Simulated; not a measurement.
# LaTaN2O: lattice vibrations and screening, part 2 of 4

This session takes LaTaN2O and sets out to relax the cell, tighten the relaxation for response calculations and get the zone-centre modes.

DFT PBEsol, scalar-relativistic, plane waves, PAW.

## (4) Relaxing to 0.001 eV/Å

Response runs need a geometry at rest under their own mesh and occupations; hence this stricter relaxation.

File input.yaml:

```yaml
crystal:
  lattice:
    - [3.9260794173, -3.9865400212, -0.0121183616]
    - [3.9260794173, 3.9865400212, -0.0121183616]
    - [-3.9132949615, 0.0, 4.1353014917]
  atoms:
    - { symbol: La, position: [0.2536926275, 0.2536926275, 0.5073875333] }
    - { symbol: La, position: [0.7463073725, 0.7463073725, 0.4926124667] }
    - { symbol: Ta, position: [0.0, 0.5, 0.0] }
    - { symbol: Ta, position: [0.5, 0.0, 0.0] }
    - { symbol: "N", position: [0.2499868206, 0.7500131794, 0.5] }
    - { symbol: "N", position: [0.3136030247, 0.3136030247, 2.14913e-05] }
    - { symbol: "N", position: [0.7500131794, 0.2499868206, 0.5] }
    - { symbol: "N", position: [0.6863969753, 0.6863969753, 0.9999785087] }
    - { symbol: O, position: [0.8143554658, 0.1856445342, 0.0] }
    - { symbol: O, position: [0.1856445342, 0.8143554658, 0.0] }
basis:
  ecutwfc: 420
kpoints:
  mp_grid: { grid: [6, 6, 8] }
hamiltonian:
  xc: pbesol
scf:
  occupations: { method: fixed }
output:
  forces: true
  stress: true
  eigenvalues: true
relax:
  adjacent_minimum: "off"
  f_tol: 0.001
  max_steps: 60
  cell: { stress_tol: 0.01 }
```

Started as:

```bash
> dft run input.yaml --threads 4 --pin off --max-ram 10240MiB --backend cpu --events-out ev --progress --plain --runs-dir out
```

The program printed:

```text
Warning: RAYON_NUM_THREADS=4 ignored (pool sized by the plan → 4); use --threads N
Engine: dft, x86_64-unknown-linux-gnu
Pseudopotentials: kind: paw
Pseudopotential: La, paw, valence charge 11, recommended cutoff 420 eV (normal), La.paw
Pseudopotential: Ta, paw, valence charge 13, recommended cutoff 420 eV (normal), Ta.paw
Pseudopotential: N, paw, valence charge 5, recommended cutoff 420 eV (normal), N.paw
Pseudopotential: O, paw, valence charge 6, recommended cutoff 420 eV (normal), O.paw
Functional definition: PBEsol
  exchange = pbesol_x
  correlation = pbesol_c
Crystal: 10 atoms, lattice volume = 129.069 Å³
Basis set: ecut = 420 eV, 2549 PW (Γ), exchange–correlation on 80×80×80 points (8 copies of the dense FFT grid, shifted against one another)
Bands: 50, of which v1, the nominal top of the filled ones, is band 40 counted from 1 (39 counted from 0)
Symmetry: 4 space group operations
Space group: C2/m (ITA 12), of the structure as read, at distance tolerance 5.1e-5 Å
k-points: 89 of 288
Non-local potential: La, projectors of the file, l = 0: 3, l = 1: 2, l = 2: 2, l = 3: 3
Non-local potential: Ta, projectors of the file, l = 0: 3, l = 1: 2, l = 2: 2, l = 3: 1
Non-local potential: N, projectors of the file, l = 0: 2, l = 1: 2, l = 2: 1
Non-local potential: O, projectors of the file, l = 0: 2, l = 1: 2, l = 2: 1
PAW form: soft (Blöchl's): semilocal exchange-correlation on the pseudo side does not see the compensation charge
PAW frozen core: La, regenerated for the run's functional, and the local potential with it (the file was generated under x = pbe(κ = 0.804, μ = 0.2195149727645171), c = pbe(β = 0.06672455060314922))
PAW frozen core: Ta, regenerated for the run's functional, and the local potential with it (the file was generated under x = pbe(κ = 0.804, μ = 0.2195149727645171), c = pbe(β = 0.06672455060314922))
PAW frozen core: N, regenerated for the run's functional, and the local potential with it (the file was generated under x = pbe(κ = 0.804, μ = 0.2195149727645171), c = pbe(β = 0.06672455060314922))
PAW frozen core: O, regenerated for the run's functional, and the local potential with it (the file was generated under x = pbe(κ = 0.804, μ = 0.2195149727645171), c = pbe(β = 0.06672455060314922))
PAW one-centre angular grid: La, 590 points (default); XC on 64 Gauss nodes
PAW one-centre angular grid: Ta, 590 points (default); XC on 64 Gauss nodes
PAW one-centre angular grid: N, 110 points (default); XC on 64 Gauss nodes
PAW one-centre angular grid: O, 110 points (default); XC on 64 Gauss nodes
Initial density: superposition of atomic densities (neutral atoms: chi_scale 0, normalization atom), corrected by the library's trained network
Initial wavefunctions: pseudopotential atomic-orbital guess
Functional: x = pbesol(κ = 0.804, μ = 0.12345679012345678), c = pbesol(β = 0.046)
SCF iter   1: F=—  HF=-34586.516749 eV  |F-HF|=—  |Δ(HF+E_count)|=         —  Δρ=1.41e-2  dr2=2.29e-1  ethr=1.77e-3  ⟨swp⟩=3.9  Hψ=15606  notcnv=0  defer=655
preconditioner: auto → Resta (q_TF=auto, 2.519 Å⁻¹)  ε∞=6.4  [insulator: Δε(μ)=0.512 eV  Ē_g=10.857 eV  n_scr=26 (ndim 8)  ℏωp=25.3 eV  f_vac=0.000  ε∞_Penn≈6.4]
SCF iter   2: F=—  HF=-34586.467774 eV  |F-HF|=—  |Δ(HF+E_count)|=   4.90e-2  Δρ=3.75e-3  dr2=1.31e-2  ethr=2.86e-4  ⟨swp⟩=2.7  Hψ=8138  notcnv=0  defer=703
SCF iter   3: F=—  HF=-34586.465573 eV  |F-HF|=—  |Δ(HF+E_count)|=   2.20e-3  Δρ=1.68e-3  dr2=2.51e-3  ethr=1.63e-5  ⟨swp⟩=3.0  Hψ=6989  notcnv=0  defer=712
SCF iter   4: F=—  HF=-34586.465357 eV  |F-HF|=—  |Δ(HF+E_count)|=   2.16e-4  Δρ=2.50e-4  dr2=7.61e-5  ethr=3.13e-6  ⟨swp⟩=3.1  Hψ=7496  notcnv=0  defer=712
SCF iter   5: F=—  HF=-34586.465366 eV  |F-HF|=—  |Δ(HF+E_count)|=   9.00e-6  Δρ=1.67e-4  dr2=3.33e-5  ethr=9.51e-8  ⟨swp⟩=2.0  Hψ=7596  notcnv=0  defer=707
SCF iter   6: F=—  HF=-34586.465361 eV  |F-HF|=—  |Δ(HF+E_count)|=   5.06e-6  Δρ=3.32e-5  dr2=1.92e-6  ethr=4.16e-8  ⟨swp⟩=2.0  Hψ=6018  notcnv=0  defer=709
SCF iter   7: F=—  HF=-34586.465361 eV  |F-HF|=—  |Δ(HF+E_count)|=   9.12e-8  Δρ=1.04e-5  dr2=1.35e-7  ethr=2.41e-9  ⟨swp⟩=2.0  Hψ=6424  notcnv=0  defer=709
SCF iter   8: F=-34586.465361 eV  HF=-34586.465361 eV  |F-HF|=1.85e-8  |Δ(HF+E_count)|=   4.82e-8  Δρ=4.70e-6  dr2=3.16e-8  ethr=1.25e-10  ⟨swp⟩=17.1  Hψ=25124  notcnv=0
SCF 1 converged in 8 iterations: F = -34586.465361 eV  dr2 = 3.16e-8
relax step   1: F+E_penalty+E_count = -34586.46536064 eV  Δ(F+E_penalty+E_count) = +0.000e0 eV  max|allowed force component| = 5.631e-4 eV/Å  Δτ_max = 0.0000 Å  P = -0.003 GPa  Ω = 129.069 Å³  (8 SCF iters, dr2 threshold 1.00e-7 eV, accepted)
Crystal: 10 atoms, lattice volume = 129.066 Å³
Initial density: handed on by an earlier stage of this run
Initial wavefunctions: those handed on with the density
iter 1 solved again at ethr=3.33e-10 eV; its pass at ethr=3.10e-3 eV (dr2=2.66e-7 eV) is discarded
SCF iter   1: F=—  HF=-34586.465369 eV  |F-HF|=—  |Δ(HF+E_count)|=         —  Δρ=1.23e-5  dr2=2.74e-7  ethr=3.33e-10  ⟨swp⟩=2.1  Hψ=15965  notcnv=0
preconditioner: auto → Resta (q_TF=auto, 2.519 Å⁻¹)  ε∞=6.3  [insulator: Δε(μ)=0.608 eV  Ē_g=10.959 eV  n_scr=26 (ndim 8)  ℏωp=25.3 eV  f_vac=0.000  ε∞_Penn≈6.3]
SCF iter   2: F=—  HF=-34586.465369 eV  |F-HF|=—  |Δ(HF+E_count)|=   6.98e-7  Δρ=5.45e-6  dr2=4.91e-8  ethr=3.33e-10  ⟨swp⟩=2.0  Hψ=5871  notcnv=0
SCF iter   3: F=—  HF=-34586.465369 eV  |F-HF|=—  |Δ(HF+E_count)|=   1.08e-8  Δρ=2.55e-6  dr2=1.44e-8  ethr=6.14e-11  ⟨swp⟩=2.2  Hψ=5842  notcnv=0
SCF iter   4: F=—  HF=-34586.465369 eV  |F-HF|=—  |Δ(HF+E_count)|=   3.21e-9  Δρ=7.41e-7  dr2=6.71e-10  ethr=1.80e-11  ⟨swp⟩=2.0  Hψ=6442  notcnv=0
SCF iter   5: F=-34586.465369 eV  HF=-34586.465369 eV  |F-HF|=2.62e-10  |Δ(HF+E_count)|=  5.09e-11  Δρ=4.50e-7  dr2=3.09e-10  ethr=1.00e-12  ⟨swp⟩=8.6  Hψ=21717  notcnv=0
SCF 2 converged in 5 iterations: F = -34586.465369 eV  dr2 = 3.09e-10
relax step   2: F+E_penalty+E_count = -34586.46536921 eV  Δ(F+E_penalty+E_count) = -8.571e-6 eV  max|allowed force component| = 4.452e-4 eV/Å  Δτ_max = 0.0001 Å  P = +0.001 GPa  Ω = 129.066 Å³  energy of the carried Pulay correction = +8.322e-6 eV  (5 SCF iters, dr2 threshold 5.36e-10 eV, accepted)
Initial wavefunctions: pseudopotential atomic-orbital guess (no wavefunctions were taken with the density)
iter 1 solved again at ethr=5.00e-8 eV; its pass at ethr=3.10e-3 eV (dr2=4.00e-5 eV) is discarded
SCF iter   1: F=—  HF=-34586.465358 eV  |F-HF|=—  |Δ(HF+E_count)|=         —  Δρ=8.84e-7  dr2=8.17e-10  ethr=5.00e-8  ⟨swp⟩=3.5  Hψ=28068  notcnv=0  defer=712
eigensolver tolerance schedule: the retry pair's looser diagonalisation over-reported the residual by 48913.86 of it (diagonalisation noise at 3.72 of the residual, at the tolerance the schedule requests for it); recorded, not acted on — ethr = c·dr2/N_el stays at c = 1.0e-1
preconditioner: auto → Resta (q_TF=auto, 2.519 Å⁻¹)  ε∞=6.3  [insulator: Δε(μ)=0.608 eV  Ē_g=10.964 eV  n_scr=26 (ndim 8)  ℏωp=25.3 eV  f_vac=0.000  ε∞_Penn≈6.3]
SCF iter   2: F=—  HF=-34586.465358 eV  |F-HF|=—  |Δ(HF+E_count)|=   1.40e-7  Δρ=6.78e-7  dr2=5.27e-10  ethr=1.02e-12  ⟨swp⟩=4.1  Hψ=14112  notcnv=0  defer=708
SCF iter   3: F=—  HF=-34586.465358 eV  |F-HF|=—  |Δ(HF+E_count)|=  1.09e-10  Δρ=2.90e-7  dr2=7.33e-11  ethr=1.00e-12  ⟨swp⟩=2.0  Hψ=5062  notcnv=0  defer=708
SCF iter   4: F=—  HF=-34586.465358 eV  |F-HF|=—  |Δ(HF+E_count)|=  1.46e-11  Δρ=1.14e-7  dr2=1.50e-11  ethr=1.00e-12  ⟨swp⟩=1.0  Hψ=3988  notcnv=0  defer=708
SCF iter   5: F=-34586.465358 eV  HF=-34586.465358 eV  |F-HF|=2.18e-11  |Δ(HF+E_count)|=  7.28e-12  Δρ=4.57e-8  dr2=3.17e-12  ethr=1.00e-12  ⟨swp⟩=18.2  Hψ=29599  notcnv=0
SCF 3 converged in 5 iterations: F = -34586.465358 eV  dr2 = 3.17e-12
relax step   3: F+E_penalty+E_count = -34586.46535835 eV  Δ(F+E_penalty+E_count) = +1.086e-5 eV  max|allowed force component| = 4.468e-4 eV/Å  Δτ_max = 0.0000 Å  P = +0.001 GPa  Ω = 129.066 Å³  stress off target by 2.73e-3 GPa  SCF on the basis re-selected at this cell (its energy is not comparable with the rows above)  (5 SCF iters)
basis re-selected at this cell: Δ(F+E_penalty+E_count) = +1.086e-5 eV, ΔP = -0.000 GPa vs the last step (what re-selecting the basis moved, of the pressure what is left beyond the Pulay correction that the steps carried, after the strain that the cell walked since its last selection, with what the two solves' SCF thresholds leave and, on support functions, any second-order correction that the steps lacked; it is no measure of the basis error at this ecutwfc). This SCF's stress stands 2.73e-3 GPa from its target on what of the cell is left free (relax.cell.stress_tol is 1.00e-2 GPa) and its largest allowed force component is 4.47e-4 eV/Å (relax.f_tol is 1.00e-3 eV/Å): within both
SCF converged after 5 iterations
Free energy (F): -34586.465358 eV
Harris-Foulkes:  -34586.465358 eV  (|F-HF|=2.18e-11)
Internal energy: -34586.465358 eV  (E = F + TS)
E sigma→0 (E₀):  -34586.465358 eV
Fermi energy:    14.080912 eV
--- Per-component energies (eV) ---
  E_band       = -169.825694
  E_kinetic    = 1986.553812
  E_local      = -3157.755627  (includes V_loc(G=0)·N_el)
  E_nonlocal   = 509.663651
  E_hartree    = 1099.447557
  E_xc         = -1097.254280
  E_vxc        = -1196.771198  (∫ρ·V_xc dr)
  E_paw        = -27998.596930  (= ΣΔE_a)
  E_vpaw       = -510.417069  (= ΣTr[D̂ρ^β])
  E_aug_tail   = 0.005614  (compensation charges beyond the density's cutoff)
  E_ewald      = -5929.478438
  E_core_change = 0.949283  (= ΣΔE_core)
  E_smearing   = -0.000000  (= −TS)
  E_closure    = 0.000000  (closes the sum)
  Σ components = -34586.465358   (vs F -34586.465358, Δ=0.00e0)
--- Forces (eV/Å), atoms counted from 1 ---
  atom   1  La     0.00019733     0.00000000    -0.00041720
  atom   2  La    -0.00019733     0.00000000     0.00041720
  atom   3  Ta     0.00000000     0.00000000     0.00000000
  atom   4  Ta     0.00000000    -0.00000000     0.00000000
  atom   5  N      0.00000000     0.00009629     0.00000000
  atom   6  N      0.00007422     0.00000000    -0.00015629
  atom   7  N      0.00000000    -0.00009629     0.00000000
  atom   8  N     -0.00007422     0.00000000     0.00015629
  atom   9  O      0.00000000     0.00044678     0.00000000
  atom  10  O      0.00000000    -0.00044678     0.00000000
  max |Σ_I F_I| component: 0.00e0 eV/Å
--- Stress (GPa, compression-positive) ---
        0.000164       0.000000       0.000824
        0.000000       0.001504       0.000000
        0.000824       0.000000       0.002465
  P = ⅓ Tr σ = 0.0014 GPa (0.014 kbar)
--- Band table (eV; the first three rows and the last of 89) ---
  k-point 0: bands = ["-53.9540", "-53.9525", "-20.8260", "-20.7262", "-20.4998", "-20.4918", "-20.4627", "-20.4574", "-17.3591", "-17.2263", "-5.3352", "-4.1607", "-1.8157", "-1.5863", "-1.5151", "-1.1563", "-1.1202", "-0.9126", "0.3330", "1.2718", "1.6719", "2.0466", "6.9912", "8.6981", "8.7557", "8.9688", "9.3262", "9.8997", "10.1440", "10.3388", "10.4099", "11.7309", "12.1770", "12.2446", "12.4730", "12.8297", "13.2054", "13.5381", "13.5721", "14.0809", "14.8670", "15.0449", "15.1228", "15.8390", "17.1072", "17.3538", "17.3672", "17.4028", "17.5120", "17.6590"]
  k-point 1: bands = ["-53.9539", "-53.9525", "-20.8265", "-20.7259", "-20.5003", "-20.4863", "-20.4695", "-20.4570", "-17.3502", "-17.2321", "-5.3609", "-4.1937", "-1.9466", "-1.5784", "-1.5187", "-1.0774", "-0.9680", "-0.9080", "0.4650", "1.3526", "1.4291", "2.1301", "7.0137", "8.5287", "8.8997", "8.9328", "9.5971", "9.8410", "10.0336", "10.3048", "10.3522", "11.8442", "11.8727", "12.0746", "12.2752", "12.5527", "13.2841", "13.4453", "13.4750", "13.6792", "15.0671", "15.2584", "15.3400", "15.9895", "17.1417", "17.3481", "17.3721", "17.4299", "17.5379", "17.6598"]
  k-point 2: bands = ["-53.9539", "-53.9526", "-20.8277", "-20.7251", "-20.5013", "-20.4858", "-20.4730", "-20.4561", "-17.3288", "-17.2461", "-5.4383", "-4.2682", "-2.0085", "-1.6981", "-1.3525", "-1.0039", "-0.9039", "-0.7978", "0.8400", "0.9284", "1.5719", "2.3333", "7.0375", "8.0653", "8.7404", "9.0505", "9.7273", "9.7335", "10.0844", "10.3334", "10.7510", "10.9317", "11.7148", "11.7369", "12.0873", "12.6030", "12.7062", "12.9238", "13.2456", "13.6760", "15.1234", "16.0017", "16.0881", "16.4051", "17.2613", "17.3689", "17.3892", "17.4833", "17.6113", "17.6201"]
  k-point 88: bands = ["-53.9533", "-53.9531", "-20.8412", "-20.7180", "-20.5096", "-20.4976", "-20.4577", "-20.4509", "-17.2917", "-17.2713", "-5.1568", "-4.4310", "-2.5992", "-1.9523", "-1.6913", "-1.0906", "-0.8776", "-0.8176", "0.9972", "1.8602", "2.6071", "2.8723", "6.8787", "8.3578", "8.6028", "9.1364", "9.5860", "9.5908", "9.7602", "10.1164", "10.1761", "10.2064", "10.8397", "10.8836", "11.1795", "11.3178", "11.7705", "13.8234", "13.8726", "13.9358", "14.7689", "16.6134", "16.7597", "17.1906", "17.1954", "17.3185", "17.4692", "17.6001", "17.6026", "17.6029"]
--- Relaxed structure (2 steps of the walk, 2 accepted, 1 SCFs on fresh bases) ---
  F+E_penalty+E_count = -34586.46535835 eV   max|allowed force component| = 4.468e-4 eV/Å   (the final SCF, on the basis selected at the relaxed cell)
  cell:  # Å, volume = 129.0662 Å³
    - [3.925920775348987, -3.986564685236779, -0.012142764731111404]
    - [3.925920775348987, 3.986564685236779, -0.012142764731111404]
    - [-3.9131623096783015, -2.9929297447846936e-21, 4.135376018585174]
  atoms:
    - { symbol: La, position: [0.2536954286852528, 0.2536954286852528, 0.507402199390327] }
    - { symbol: La, position: [0.7463045713147471, 0.7463045713147471, 0.49259780060967273] }
    - { symbol: Ta, position: [-1.1600963245594897e-17, 0.49999999999999994, 0.0] }
    - { symbol: Ta, position: [0.49999999999999994, -1.1600963245594897e-17, 0.0] }
    - { symbol: N, position: [0.24998889919829437, 0.7500111008017056, 0.5000000000000001] }
    - { symbol: N, position: [0.31360297733666725, 0.31360297733666725, 2.076635851313755e-5] }
    - { symbol: N, position: [0.7500111008017056, 0.24998889919829437, 0.5000000000000001] }
    - { symbol: N, position: [0.6863970226633327, 0.6863970226633327, 0.9999792336414867] }
    - { symbol: O, position: [0.8143583560532539, 0.1856416439467459, -4.336808689942018e-19] }
    - { symbol: O, position: [0.1856416439467459, 0.8143583560532539, -4.336808689942018e-19] }
```

Run time: 45 s. Hardware: 4 threads of Intel Xeon at 2.70GHz, shared host; peak memory 0.87 GiB.

The steps of the relaxation:

```csv
step,energy from step 1 (eV/cell),largest force component (eV/Å),pressure (GPa),volume (Å³)
1,0.0000,0.0006,0.00,129.07
2,0.0000,0.0004,0.00,129.07
3,0.0000,0.0004,0.00,129.07
```

Step 1 is the start. Step 3 repeats the geometry before it on a plane-wave basis chosen anew for that cell, so its energy need not be comparable with the rows above.

Lengths and angles in the start's conventional setting:

|  | before | after | change |
| --- | --- | --- | --- |
| a (Å) | 7.852 | 7.852 | 0.0 % |
| b (Å) | 7.973 | 7.973 | 0.0 % |
| c (Å) | 8.246 | 8.247 | 0.0 % |
| volume (Å³/atom) | 12.91 | 12.91 | 0.0 % |
| shortest distance (Å) | 2.029 | 2.029 | 0.0 % |
| space group (0.01 Å) | Fmmm | Fmmm | same |

[end of part 2 of 4]
